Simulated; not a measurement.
Crystal: CoIr.

```
CELL_PARAMETERS angstrom
1.32421 0.76453 4.16478
-1.32421 0.76453 4.16478
0.00000 -1.52907 4.16478
ATOMIC_POSITIONS crystal
Ir 0.50000 0.50000 0.50000
Co 0.00000 0.00000 0.00000
```

The cell comes from a database or a generator and needn't be the stable form of this composition.

Below is the output of the program for this cell. Logs are shortened: lines on timing, memory, paths and dates and some standing lists are left out, and cuts for length are marked.

```text
Warning: RAYON_NUM_THREADS=2 ignored (pool sized by the plan → 2); use --threads N
LAPW: plane waves up to 8.882 Å⁻¹, error target 1.0e-3 eV per atom; small_component_spin mean_spin; Co in spheres of 1.259 Å, 17 of its electrons in bands, Dirac shells []; Ir in spheres of 1.324 Å, 41 of its electrons in bands, Dirac shells [] (how accurate: hamiltonian.pseudopotentials.lapw.basis_error, Limitations)
Engine: dft, x86_64-unknown-linux-gnu
Pseudopotentials: kind: all_electron
Pseudopotential: Ir, LAPW, valence charge 41, lapw/all_electron/scalar/gaussian/Ir, Koelling and Harmon's equation, gaussian nucleus
Pseudopotential: Co, LAPW, valence charge 17, lapw/all_electron/scalar/gaussian/Co, Koelling and Harmon's equation, gaussian nucleus
Functional definition: PBEsol
  exchange = pbesol_x
  correlation = pbesol_c
Crystal: 2 atoms, lattice volume = 25.299 Å³
Basis set: ecut = 300.53834883748135 eV, 299 PW (Γ), FFT grids on a1−a3, a2−a3, a3, exchange–correlation at level 2
Bands: 37, of which v1, the nominal top of the filled ones, is band 29 counted from 1 (28 counted from 0)
Symmetry: 12 space group operations
Space group: R-3m (ITA 166), of the structure as read, at distance tolerance 2.9e-5 Å
Magnetic group: BNS 166.97 (UNI 1327), of the structure as read, at distance tolerance 2.9e-5 Å
k-points: 189 of 1728
Non-local potential: Ir, projectors of the file, none
Non-local potential: Co, projectors of the file, none
Initial density: superposition of atomic densities (chi_scale 0.1, normalization cell)
Starting moments: Σ|m| = 2.6 μB on 2 of 2 sites
Initial wavefunctions: plane waves of lowest kinetic energy (no species holds an atomic orbital)
[... 21 lines left out ...]
Absolute magnetization: 1.6535 μB (∫|ρ↑−ρ↓|)
Spin contamination: 0.0518 ħ² per cell (⟨S²⟩ above its minimum at these occupations)
Per-site moments (μB) at R_I (Å): [(-0.16634482063953726, 1.3242119334583407), (-1.4248927748431512, 1.2592716831837263)]
Free energy (F): -522774.060057 eV
Harris-Foulkes:  -522774.060057 eV  (|F-HF|=8.00e-8)
Internal energy: -522774.037749 eV  (E = F + TS)
E sigma→0 (E₀):  -522774.048903 eV
Entropy (-TS):   -0.022308 eV (-11.154 meV/atom)
Fermi energy:    25.738088 eV
--- Per-component energies (eV) ---
  E_band       = -3233.018167
  E_kinetic    = 587063.365862
  E_xc         = -10928.316472
  E_electrostatic = -1098909.087140  (all electrons and nuclei)
  E_smearing   = -0.022308  (= −TS)
  E_closure    = 0.000000  (closes the sum)
  E_atoms      = -522754.976626  (free atoms, spherical and without spin; not in F)
  Σ components = -522774.060057   (vs F -522774.060057, Δ=0.00e0)
  Basis errors (estimates in eV, not in F): energy 2.4e-4 per atom: plane waves 2.0e-4 (1.0e-4 summed), levels above the bands 1.9e-150, relativity 3.5e-8, radial functions 3.8e-5, core shells 8.5e-7; eigenvalues (radial functions only) 2.5e-6; not estimated: angular momenta, meshes, grids; target (lapw.basis_error) 1.0e-3; muffin-tin radii Co 1.259 Å, Ir 1.324 Å
--- Forces (eV/Å), atoms counted from 1 ---
  atom   1  Ir     0.00000000     0.00000000     0.00000000
  atom   2  Co     0.00000000     0.00000000    -0.00000000
  max |Σ_I F_I| component: 1.05e-30 eV/Å
--- Stress (GPa, compression-positive) ---
       -5.237826      -0.000000       0.000000
       -0.000000      -5.237826      -0.000000
        0.000000      -0.000000      -4.907759
  P = ⅓ Tr σ = -5.1278 GPa (-51.278 kbar)
--- Band table (eV; the first three rows and the last of 378) ---
  k-point 0 ↑: bands = ["-259.3456", "-259.3456", "-259.3191", "-259.2979", "-259.2979", "-68.1537", "-66.8263", "-31.7384", "-31.4701", "-31.4701", "-31.2414", "-31.2250", "-31.1863", "-31.1859", "-31.1859", "-31.1771", "-31.1771", "-23.5810", "-23.3148", "-23.3148", "15.5425", "19.1772", "22.2531", "22.2531", "23.9553", "23.9553", "24.2910", "25.6182", "25.6182", "25.6810", "26.9406", "26.9406", "33.7549", "40.4576", "43.7373", "45.7847", "45.7847"]
  k-point 1 ↑: bands = ["-259.3456", "-259.3456", "-259.3191", "-259.2979", "-259.2979", "-68.1526", "-66.8222", "-31.7368", "-31.4792", "-31.4723", "-31.2409", "-31.2257", "-31.1862", "-31.1859", "-31.1858", "-31.1773", "-31.1771", "-23.5746", "-23.3689", "-23.3276", "15.8319", "19.3800", "22.0621", "22.4832", "23.5802", "23.9966", "24.3507", "25.0133", "25.5285", "25.6534", "26.8541", "28.0313", "33.7685", "40.9887", "43.7027", "44.5941", "45.6367"]
  k-point 2 ↑: bands = ["-259.3456", "-259.3456", "-259.3191", "-259.2979", "-259.2979", "-68.1494", "-66.8111", "-31.7324", "-31.5039", "-31.4783", "-31.2396", "-31.2278", "-31.1867", "-31.1856", "-31.1853", "-31.1780", "-31.1770", "-23.5570", "-23.5150", "-23.3625", "16.6389", "19.9112", "21.6634", "22.6546", "23.1271", "24.1140", "24.3743", "24.5804", "25.3263", "25.7707", "26.6287", "29.6066", "33.9315", "41.0421", "42.9089", "43.9818", "45.1153"]
  k-point 188 ↓: bands = ["-259.3584", "-259.3584", "-259.3337", "-259.3155", "-259.3155", "-69.8460", "-66.9297", "-33.2939", "-33.1657", "-33.1657", "-31.2610", "-31.2437", "-31.2133", "-31.2133", "-31.2101", "-31.2030", "-31.2030", "-23.7369", "-23.4315", "-23.4315", "16.7193", "19.2904", "21.8221", "22.3836", "22.3836", "22.8185", "23.4163", "23.4163", "24.1991", "24.1991", "25.3295", "25.3295", "38.8671", "41.0279", "42.9592", "47.5878", "47.5878"]
```

Question: Write the input and the command behind it.

Answer: Single point with PBEsol, collinear spin, antiferromagnetic start. The files as run (others can give the same):

input.yaml
```yaml
crystal:
  lattice:
    - [1.3242119532, 0.7645341276, 4.1647751762]
    - [-1.3242119532, 0.7645341276, 4.1647751762]
    - [0.0, -1.5290682553, 4.1647751762]
  atoms:
    - { symbol: Ir, position: [0.5, 0.5, 0.5], spin: 0.6 }
    - { symbol: Co, position: [0.0, 0.0, 0.0], spin: -2.0 }
kpoints:
  mp_grid: { grid: [12, 12, 12] }
scf:
  occupations: { method: fermi_dirac, width: 0.05 }
hamiltonian:
  xc: pbesol
  pseudopotentials: { kind: all_electron, lapw: { basis_error: 0.001 } }
magnetization:
  spin_polarized: true
output:
  forces: true
  stress: true
  eigenvalues: true
```

Potentials or basis: all-electron LAPW, scalar-relativistic.
The run is started by
```bash
$ dft run input.yaml --threads 2 --pin off --max-ram 6144MiB --backend cpu --events-out ev --progress --plain --runs-dir out
```

Caveat: the starting moments weren't kept.

The PBEsol single point behind this (2 atoms in its input) needed 91 s of wall time on 2 threads of AMD EPYC 7R43 (Zen 3), with a peak memory of 1.2 GiB. The host was shared, so the time is rough. The program was a development build.
